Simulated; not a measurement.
# ZnS: a frozen normal mode

Aim: for ZnS, freeze in mode 10 at growing amplitude.

Computed with an electronic-structure code (DFT r2SCAN, scalar-relativistic, plane waves, PAW, unless a step's input says otherwise).

**1. The structure to begin with**

The structure is cubic, space group F-43m (No. 216). Conventional cell: a = 5.409 Å, b = 5.409 Å, c = 5.409 Å, α = 90.00°, β = 90.00°, γ = 90.00°. Zn (site symmetry -43m) has 4 S at 2.34 Å in its first shell of neighbours. Around S (site symmetry -43m) lie 4 Zn at 2.34 Å.

Structure file:

```
Zn S
1.0
     0.00000   -2.70465   -2.70465
     0.00000    2.70465   -2.70465
     5.40930    0.00000    0.00000
Zn S
2 2
Direct
  0.50000 0.50000 0.50000
  0.00000 0.00000 0.00000
  0.00000 0.50000 0.25000
  0.50000 0.00000 0.75000
```

The cell is taken as given, not relaxed at this level.

**2. Zero of energy**

The cell is repeated 2 times, 4 atoms in all. Reference values: F = -8466.8968 eV; pressure -0.86 GPa; largest force 0.000 eV/Å; gap on the mesh 2.65 eV. It was computed beforehand with the settings of the runs below.

**3. The scan: a frozen normal mode**

Mode 10 of the phonon run on this cell, counted from the lowest, is frozen in: each atom moves by x times its row below, so x is the largest displacement.

```
atom     ux      uy      uz
 Zn1  0.000  -0.211  -0.211
 Zn2  0.000   0.211   0.211
  S3  0.000   0.707   0.707
  S4  0.000  -0.707  -0.707
```

**4. Point x = -0.300 Å**

The input, input.yaml:

```yaml
crystal:
  lattice:
    - [0.0, -2.70465, -2.70465]
    - [0.0, 2.70465, -2.70465]
    - [5.4093, 0.0, 0.0]
  atoms:
    - { symbol: Zn, position: [0.4765937517, 0.5, 0.5] }
    - { symbol: Zn, position: [0.0234062483, 0.0, 0.0] }
    - { symbol: S, position: [0.0784323422, 0.5, 0.25] }
    - { symbol: S, position: [0.4215676578, 0.0, 0.75] }
basis:
  ecutwfc: 500
kpoints:
  mp_grid: { grid: [6, 6, 4] }
hamiltonian:
  xc: r2scan
scf:
  occupations: { method: gaussian, width: 0.05 }
output:
  forces: true
  stress: true
  eigenvalues: true
```

Command:

```console
> dft run input.yaml --threads 2 --pin off --max-ram 5120MiB --backend cpu --events-out ev --progress --plain --runs-dir out
```

Output (excerpt; [...] marks lines left out):

```text
Warning: RAYON_NUM_THREADS=2 ignored (pool sized by the plan → 2); use --threads N
[...]
Pseudopotentials: kind: paw
Pseudopotential: Zn, paw, valence charge 12, recommended cutoff 500 eV (meta_gga), Zn.paw
Pseudopotential: S, paw, valence charge 6, recommended cutoff 500 eV (meta_gga), S.paw
Functional definition: r2SCAN
[...]
Crystal: 4 atoms, lattice volume = 79.139 Å³
Basis set: ecut = 500 eV, 1963 PW (Γ), exchange–correlation on 120×120×160 points (64 copies of the dense FFT grid, shifted against one another)
Bands: 22, of which v1, the nominal top of the filled ones, is band 18 counted from 1 (17 counted from 0)
Symmetry: 4 space group operations
Space group: Pmn21 (ITA 31), of the structure as read, at distance tolerance 4.3e-5 Å
k-points: 48 of 144 (time reversal used)
[...]
SCF iter   1: F=—  HF=-8465.659028 eV  |F-HF|=—  |Δ(HF+E_count)|=         —  Δρ=1.52e-2  dr2=9.10e-2  dr2_τ=1.92e-2  ethr=1.77e-3  ⟨swp⟩=6.1  Hψ=5552  notcnv=0
[...]
SCF iter   7: F=-8465.658698 eV  HF=-8465.658698 eV  |F-HF|=2.42e-8  |Δ(HF+E_count)|=   3.99e-7  Δρ=6.79e-6  dr2=4.81e-8  dr2_τ=6.21e-10  ethr=2.78e-10  ⟨swp⟩=3.0  Hψ=4795  notcnv=0
[...]
SCF converged after 7 iterations
Free energy (F): -8465.658698 eV
[...]
E sigma→0 (E₀):  -8465.658698 eV
Fermi energy:    6.818368 eV
[...]
--- Forces (eV/Å), atoms counted from 1 ---
  atom   1  Zn     1.85630825    -1.72944518    -1.72944518
  atom   2  Zn     1.85630825     1.72944518     1.72944518
  atom   3  S     -1.85630053     2.60144251     2.60144251
  atom   4  S     -1.85630053    -2.60144251    -2.60144251
[...]
--- Stress (GPa, compression-positive) ---
       10.541377       0.000000       0.000000
        0.000000       3.893528       4.496650
        0.000000       4.496650       3.893528
  P = ⅓ Tr σ = 6.1095 GPa (61.095 kbar)
--- Band table (eV; the first three rows and the last of 48) ---
  k-point 0: bands = ["-8.3996", "-7.0858", "-1.4659", "-1.4265", "-1.2475", "-1.1957", "-0.8733", "-0.8296", "-0.7621", "-0.6782", "-0.6504", "-0.4692", "0.6837", "3.0807", "3.4940", "5.1860", "5.5849", "5.6513", "7.9854", "9.3340", "10.2589", "11.8819"]
[...]
```

Run time: 5 s. Hardware: 2 threads of Oxide Virtual Turin-like (Zen 5), shared host; peak memory 0.54 GiB.

**5. Point x = 0.225 Å**

The input, input.yaml:

```yaml
crystal:
  lattice:
    - [0.0, -2.70465, -2.70465]
    - [0.0, 2.70465, -2.70465]
    - [5.4093, 0.0, 0.0]
  atoms:
    - { symbol: Zn, position: [0.5175546863, 0.5, 0.5] }
    - { symbol: Zn, position: [-0.0175546863, 0.0, 0.0] }
    - { symbol: S, position: [-0.0588242567, 0.5, 0.25] }
    - { symbol: S, position: [0.5588242567, 0.0, 0.75] }
basis:
  ecutwfc: 500
kpoints:
  mp_grid: { grid: [6, 6, 4] }
hamiltonian:
  xc: r2scan
scf:
  occupations: { method: gaussian, width: 0.05 }
output:
  forces: true
  stress: true
  eigenvalues: true
```

Command:

```console
> dft run input.yaml --threads 2 --pin off --max-ram 5120MiB --backend cpu --events-out ev --progress --plain --runs-dir out
```

Output (excerpt; [...] marks lines left out):

```text
Warning: RAYON_NUM_THREADS=2 ignored (pool sized by the plan → 2); use --threads N
[...]
Pseudopotentials: kind: paw
Pseudopotential: Zn, paw, valence charge 12, recommended cutoff 500 eV (meta_gga), Zn.paw
Pseudopotential: S, paw, valence charge 6, recommended cutoff 500 eV (meta_gga), S.paw
Functional definition: r2SCAN
[...]
Crystal: 4 atoms, lattice volume = 79.139 Å³
Basis set: ecut = 500 eV, 1963 PW (Γ), exchange–correlation on 120×120×160 points (64 copies of the dense FFT grid, shifted against one another)
Bands: 22, of which v1, the nominal top of the filled ones, is band 18 counted from 1 (17 counted from 0)
Symmetry: 4 space group operations
Space group: Pmn21 (ITA 31), of the structure as read, at distance tolerance 4.3e-5 Å
k-points: 48 of 144 (time reversal used)
[...]
SCF iter   1: F=—  HF=-8466.223682 eV  |F-HF|=—  |Δ(HF+E_count)|=         —  Δρ=1.53e-2  dr2=9.17e-2  dr2_τ=1.60e-2  ethr=1.77e-3  ⟨swp⟩=6.5  Hψ=5488  notcnv=0
[...]
SCF iter   7: F=-8466.221305 eV  HF=-8466.221305 eV  |F-HF|=2.05e-8  |Δ(HF+E_count)|=   3.71e-7  Δρ=6.79e-6  dr2=4.66e-8  dr2_τ=5.94e-10  ethr=2.78e-10  ⟨swp⟩=3.0  Hψ=4823  notcnv=0
[...]
SCF converged after 7 iterations
Free energy (F): -8466.221305 eV
[...]
E sigma→0 (E₀):  -8466.221305 eV
Fermi energy:    6.810314 eV
[...]
--- Forces (eV/Å), atoms counted from 1 ---
  atom   1  Zn     0.99723831     1.18917939     1.18917939
  atom   2  Zn     0.99723831    -1.18917939    -1.18917939
  atom   3  S     -0.99723530    -1.85310985    -1.85310985
  atom   4  S     -0.99723530     1.85310985     1.85310985
[...]
--- Stress (GPa, compression-positive) ---
        5.286731       0.000000       0.000000
        0.000000       1.858355       2.567898
        0.000000       2.567898       1.858355
  P = ⅓ Tr σ = 3.0011 GPa (30.011 kbar)
--- Band table (eV; the first three rows and the last of 48) ---
[... band rows left out ...]
[...]
```

It took 4.5 s on 2 threads of Oxide Virtual Turin-like (Zen 5), shared host; peak memory 0.54 GiB.

**6. At x = -0.150 Å**

The input, input.yaml:

```yaml
crystal:
  lattice:
    - [0.0, -2.70465, -2.70465]
    - [0.0, 2.70465, -2.70465]
    - [5.4093, 0.0, 0.0]
  atoms:
    - { symbol: Zn, position: [0.4882968758, 0.5, 0.5] }
    - { symbol: Zn, position: [0.0117031242, 0.0, 0.0] }
    - { symbol: S, position: [0.0392161711, 0.5, 0.25] }
    - { symbol: S, position: [0.4607838289, 0.0, 0.75] }
basis:
  ecutwfc: 500
kpoints:
  mp_grid: { grid: [6, 6, 4] }
hamiltonian:
  xc: r2scan
scf:
  occupations: { method: gaussian, width: 0.05 }
output:
  forces: true
  stress: true
  eigenvalues: true
```

Command:

```console
> dft run input.yaml --threads 2 --pin off --max-ram 5120MiB --backend cpu --events-out ev --progress --plain --runs-dir out
```

Output (excerpt; [...] marks lines left out):

```text
[...]
SCF converged after 7 iterations
Free energy (F): -8466.603295 eV
[...]
E sigma→0 (E₀):  -8466.603295 eV
Fermi energy:    6.803104 eV
[...]
--- Forces (eV/Å), atoms counted from 1 ---
  atom   1  Zn     0.42825585    -0.74093396    -0.74093396
  atom   2  Zn     0.42825585     0.74093396     0.74093396
  atom   3  S     -0.42825467     1.18791462     1.18791462
  atom   4  S     -0.42825467    -1.18791462    -1.18791462
[...]
--- Stress (GPa, compression-positive) ---
        1.782099       0.000000       0.000000
       -0.000000       0.364695       1.151907
        0.000000       1.151907       0.364695
  P = ⅓ Tr σ = 0.8372 GPa (8.372 kbar)
--- Band table (eV; the first three rows and the last of 48) ---
  k-point 0: bands = ["-8.2399", "-6.9631", "-1.1590", "-1.1390", "-1.0709", "-1.0236", "-0.6997", "-0.6984", "-0.5501", "-0.5333", "-0.4671", "-0.3135", "0.8152", "3.1669", "3.2754", "5.3896", "5.4998", "5.5169", "8.0893", "9.2600", "10.0092", "12.2139"]
[...]
```

It took 5 s on 2 threads of Oxide Virtual Turin-like (Zen 5), shared host; peak memory 0.54 GiB.

**7. At x = 0.075 Å**

The input, input.yaml:

```yaml
crystal:
  lattice:
    - [0.0, -2.70465, -2.70465]
    - [0.0, 2.70465, -2.70465]
    - [5.4093, 0.0, 0.0]
  atoms:
    - { symbol: Zn, position: [0.5058515621, 0.5, 0.5] }
    - { symbol: Zn, position: [-0.0058515621, 0.0, 0.0] }
    - { symbol: S, position: [-0.0196080856, 0.5, 0.25] }
    - { symbol: S, position: [0.5196080856, 0.0, 0.75] }
basis:
  ecutwfc: 500
kpoints:
  mp_grid: { grid: [6, 6, 4] }
hamiltonian:
  xc: r2scan
scf:
  occupations: { method: gaussian, width: 0.05 }
output:
  forces: true
  stress: true
  eigenvalues: true
```

Command:

```console
> dft run input.yaml --threads 2 --pin off --max-ram 5120MiB --backend cpu --events-out ev --progress --plain --runs-dir out
```

Output (excerpt; [...] marks lines left out):

```text
Warning: RAYON_NUM_THREADS=2 ignored (pool sized by the plan → 2); use --threads N
[...]
Pseudopotentials: kind: paw
Pseudopotential: Zn, paw, valence charge 12, recommended cutoff 500 eV (meta_gga), Zn.paw
Pseudopotential: S, paw, valence charge 6, recommended cutoff 500 eV (meta_gga), S.paw
Functional definition: r2SCAN
[...]
Crystal: 4 atoms, lattice volume = 79.139 Å³
Basis set: ecut = 500 eV, 1963 PW (Γ), exchange–correlation on 120×120×160 points (64 copies of the dense FFT grid, shifted against one another)
Bands: 22, of which v1, the nominal top of the filled ones, is band 18 counted from 1 (17 counted from 0)
Symmetry: 4 space group operations
Space group: Pmn21 (ITA 31), of the structure as read, at distance tolerance 4.3e-5 Å
k-points: 48 of 144 (time reversal used)
[...]
SCF iter   1: F=—  HF=-8466.829324 eV  |F-HF|=—  |Δ(HF+E_count)|=         —  Δρ=1.55e-2  dr2=9.40e-2  dr2_τ=1.30e-2  ethr=1.77e-3  ⟨swp⟩=5.9  Hψ=4998  notcnv=0
[...]
SCF iter   7: F=-8466.824432 eV  HF=-8466.824432 eV  |F-HF|=1.64e-8  |Δ(HF+E_count)|=   3.43e-7  Δρ=7.10e-6  dr2=4.61e-8  dr2_τ=6.75e-10  ethr=2.78e-10  ⟨swp⟩=3.1  Hψ=4839  notcnv=0
[...]
SCF converged after 7 iterations
Free energy (F): -8466.824432 eV
[...]
E sigma→0 (E₀):  -8466.824432 eV
Fermi energy:    6.798218 eV
[...]
--- Forces (eV/Å), atoms counted from 1 ---
  atom   1  Zn     0.10481430     0.35479645     0.35479645
  atom   2  Zn     0.10481430    -0.35479645    -0.35479645
  atom   3  S     -0.10481590    -0.57950920    -0.57950920
  atom   4  S     -0.10481590     0.57950920     0.57950920
[...]
--- Stress (GPa, compression-positive) ---
       -0.220212       0.000000       0.000000
       -0.000000      -0.544518       0.289435
        0.000000       0.289435      -0.544518
  P = ⅓ Tr σ = -0.4364 GPa (-4.364 kbar)
--- Band table (eV; the first three rows and the last of 48) ---
[... band rows left out ...]
[...]
```

It took 4.4 s on 2 threads of Oxide Virtual Turin-like (Zen 5), shared host; peak memory 0.55 GiB.

**8. At x = 0.263 Å**

The input, input.yaml:

```yaml
crystal:
  lattice:
    - [0.0, -2.70465, -2.70465]
    - [0.0, 2.70465, -2.70465]
    - [5.4093, 0.0, 0.0]
  atoms:
    - { symbol: Zn, position: [0.5204804673, 0.5, 0.5] }
    - { symbol: Zn, position: [-0.0204804673, 0.0, 0.0] }
    - { symbol: S, position: [-0.0686282994, 0.5, 0.25] }
    - { symbol: S, position: [0.5686282994, 0.0, 0.75] }
basis:
  ecutwfc: 500
kpoints:
  mp_grid: { grid: [6, 6, 4] }
hamiltonian:
  xc: r2scan
scf:
  occupations: { method: gaussian, width: 0.05 }
output:
  forces: true
  stress: true
  eigenvalues: true
```

Command:

```console
> dft run input.yaml --threads 2 --pin off --max-ram 5120MiB --backend cpu --events-out ev --progress --plain --runs-dir out
```

Output (excerpt; [...] marks lines left out):

```text
[...]
SCF converged after 7 iterations
Free energy (F): -8465.964102 eV
[...]
E sigma→0 (E₀):  -8465.964102 eV
Fermi energy:    6.814352 eV
[...]
--- Forces (eV/Å), atoms counted from 1 ---
  atom   1  Zn     1.38704228     1.44599829     1.44599829
  atom   2  Zn     1.38704228    -1.44599829    -1.44599829
  atom   3  S     -1.38703731    -2.21533013    -2.21533013
  atom   4  S     -1.38703731     2.21533013     2.21533013
[...]
--- Stress (GPa, compression-positive) ---
        7.676062       0.000000       0.000000
        0.000000       2.812118       3.471809
        0.000000       3.471809       2.812118
  P = ⅓ Tr σ = 4.4334 GPa (44.334 kbar)
--- Band table (eV; the first three rows and the last of 48) ---
  k-point 0: bands = ["-8.3506", "-7.0463", "-1.3687", "-1.3503", "-1.1908", "-1.1368", "-0.8134", "-0.7884", "-0.6956", "-0.6344", "-0.5942", "-0.4204", "0.7215", "3.1060", "3.4273", "5.2442", "5.5586", "5.6100", "8.0187", "9.3224", "10.1756", "11.9764"]
[...]
```

It took 5.6 s on 2 threads of Oxide Virtual Turin-like (Zen 5), shared host; peak memory 0.54 GiB.

**9. Point x = 0.188 Å**

The input, input.yaml:

```yaml
crystal:
  lattice:
    - [0.0, -2.70465, -2.70465]
    - [0.0, 2.70465, -2.70465]
    - [5.4093, 0.0, 0.0]
  atoms:
    - { symbol: Zn, position: [0.5146289052, 0.5, 0.5] }
    - { symbol: Zn, position: [-0.0146289052, 0.0, 0.0] }
    - { symbol: S, position: [-0.0490202139, 0.5, 0.25] }
    - { symbol: S, position: [0.5490202139, 0.0, 0.75] }
basis:
  ecutwfc: 500
kpoints:
  mp_grid: { grid: [6, 6, 4] }
hamiltonian:
  xc: r2scan
scf:
  occupations: { method: gaussian, width: 0.05 }
output:
  forces: true
  stress: true
  eigenvalues: true
```

Command:

```console
> dft run input.yaml --threads 2 --pin off --max-ram 5120MiB --backend cpu --events-out ev --progress --plain --runs-dir out
```

Output (excerpt; [...] marks lines left out):

```text
Warning: RAYON_NUM_THREADS=2 ignored (pool sized by the plan → 2); use --threads N
[...]
Pseudopotentials: kind: paw
Pseudopotential: Zn, paw, valence charge 12, recommended cutoff 500 eV (meta_gga), Zn.paw
Pseudopotential: S, paw, valence charge 6, recommended cutoff 500 eV (meta_gga), S.paw
Functional definition: r2SCAN
[...]
Crystal: 4 atoms, lattice volume = 79.139 Å³
Basis set: ecut = 500 eV, 1963 PW (Γ), exchange–correlation on 120×120×160 points (64 copies of the dense FFT grid, shifted against one another)
Bands: 22, of which v1, the nominal top of the filled ones, is band 18 counted from 1 (17 counted from 0)
Symmetry: 4 space group operations
Space group: Pmn21 (ITA 31), of the structure as read, at distance tolerance 4.3e-5 Å
k-points: 48 of 144 (time reversal used)
[...]
SCF iter   1: F=—  HF=-8466.436648 eV  |F-HF|=—  |Δ(HF+E_count)|=         —  Δρ=1.53e-2  dr2=9.21e-2  dr2_τ=1.49e-2  ethr=1.77e-3  ⟨swp⟩=6.5  Hψ=5404  notcnv=0
[...]
SCF iter   7: F=-8466.433466 eV  HF=-8466.433466 eV  |F-HF|=1.91e-8  |Δ(HF+E_count)|=   3.61e-7  Δρ=6.87e-6  dr2=4.63e-8  dr2_τ=5.93e-10  ethr=2.78e-10  ⟨swp⟩=3.0  Hψ=4821  notcnv=0
[...]
SCF converged after 7 iterations
Free energy (F): -8466.433466 eV
[...]
E sigma→0 (E₀):  -8466.433466 eV
Fermi energy:    6.806496 eV
[...]
--- Forces (eV/Å), atoms counted from 1 ---
  atom   1  Zn     0.67968028     0.95539088     0.95539088
  atom   2  Zn     0.67968028    -0.95539088    -0.95539088
  atom   3  S     -0.67967872    -1.51172047    -1.51172047
  atom   4  S     -0.67967872     1.51172047     1.51172047
[...]
--- Stress (GPa, compression-positive) ---
        3.333391       0.000000       0.000000
        0.000000       1.040482       1.792647
        0.000000       1.792647       1.040482
  P = ⅓ Tr σ = 1.8048 GPa (18.048 kbar)
--- Band table (eV; the first three rows and the last of 48) ---
[... band rows left out ...]
[...]
```

Wall time 4.4 s (2 threads of Oxide Virtual Turin-like (Zen 5), shared host); peak memory 0.55 GiB.

**10. x = 0.113 Å**

The input, input.yaml:

```yaml
crystal:
  lattice:
    - [0.0, -2.70465, -2.70465]
    - [0.0, 2.70465, -2.70465]
    - [5.4093, 0.0, 0.0]
  atoms:
    - { symbol: Zn, position: [0.5087773431, 0.5, 0.5] }
    - { symbol: Zn, position: [-0.0087773431, 0.0, 0.0] }
    - { symbol: S, position: [-0.0294121283, 0.5, 0.25] }
    - { symbol: S, position: [0.5294121283, 0.0, 0.75] }
basis:
  ecutwfc: 500
kpoints:
  mp_grid: { grid: [6, 6, 4] }
hamiltonian:
  xc: r2scan
scf:
  occupations: { method: gaussian, width: 0.05 }
output:
  forces: true
  stress: true
  eigenvalues: true
```

Command:

```console
> dft run input.yaml --threads 2 --pin off --max-ram 5120MiB --backend cpu --events-out ev --progress --plain --runs-dir out
```

Output (excerpt; [...] marks lines left out):

```text
[...]
SCF converged after 7 iterations
Free energy (F): -8466.733031 eV
[...]
E sigma→0 (E₀):  -8466.733031 eV
Fermi energy:    6.800301 eV
[...]
--- Forces (eV/Å), atoms counted from 1 ---
  atom   1  Zn     0.23794241     0.54201346     0.54201346
  atom   2  Zn     0.23794241    -0.54201346    -0.54201346
  atom   3  S     -0.23794200    -0.87832741    -0.87832741
  atom   4  S     -0.23794200     0.87832741     0.87832741
[...]
--- Stress (GPa, compression-positive) ---
        0.604877       0.000000       0.000000
        0.000000      -0.164626       0.649864
        0.000000       0.649864      -0.164626
  P = ⅓ Tr σ = 0.0919 GPa (0.919 kbar)
--- Band table (eV; the first three rows and the last of 48) ---
  k-point 0: bands = ["-8.2158", "-6.9461", "-1.1101", "-1.0862", "-1.0463", "-1.0066", "-0.6810", "-0.6786", "-0.5196", "-0.5106", "-0.4395", "-0.2909", "0.8373", "3.1807", "3.2423", "5.4242", "5.4872", "5.4968", "8.1038", "9.2370", "9.9795", "12.2700"]
[...]
```

It took 5.6 s on 2 threads of Oxide Virtual Turin-like (Zen 5), shared host; peak memory 0.53 GiB.

[end of part 1 of 2]
